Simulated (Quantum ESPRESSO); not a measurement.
# LiRh under changes of volume

One of the cells (13.179 Å³/atom); the others are scaled copies at fixed shape and fractional positions:

```
Rh Li
1.0
     2.65230    0.00000    0.00000
    -1.32615    2.29696    0.00000
     0.00000    0.00000    4.32660
Rh Li
1 1
Cartesian
  1.3262 0.7657 0.0000
  0.0000 0.0000 2.1633
```

The cell comes from a database or a generator and needn't be the stable form of this composition.

- Program: Quantum ESPRESSO 7.5
- Functional: PBEsol
- Potentials or basis: GBRV 1.5 PBEsol
- Cutoff: 612 eV
- Density cutoff: 4898 eV
- k mesh: 11 × 11 × 6
- Occupations: fermi-dirac, width 0.05 eV
- Spin: no spin polarisation

```csv
volume (Å³/atom),energy over the lowest point (meV/atom),pressure (GPa)
12.389,8.82,5.8
12.652,1.97,2.7
12.916,0.00,-0.1
13.179,2.37,-2.6
13.443,8.60,-4.8
13.707,18.25,-6.8
13.970,?,?
```

**Question.** What does the run at 13.970 Å³/atom give?

**Answer.** Energy over the lowest point 30.94 meV/atom; pressure -8.5 GPa.

Worked out: A Birch-Murnaghan fit of order 3 (a polynomial in V^(-2/3)) to the other rows has its minimum at 12.90 Å³/atom with B0 = V·E''(V) = 130 GPa and B' = 4.9 at fixed shape and positions, which overstates the stiffness. It gives 30.87 meV/atom at 13.970 Å³/atom, against the run's 30.94, and -dE/dV = -8.5 GPa, against -8.5.

Energies are extrapolated to zero smearing.

Cost: 7 timed runs behind this (PBEsol single point; inputs of 2 atoms) took 5.6 to 6.3 s of wall time each (median 6.2 s), on 2 MPI ranks of AMD EPYC 9R45 (Zen 5). Launch command: `OMP_NUM_THREADS=1 mpirun -n 2 pw.x -nk 2 -in pw.in > pw.out`. The hosts were shared, so the times are rough.
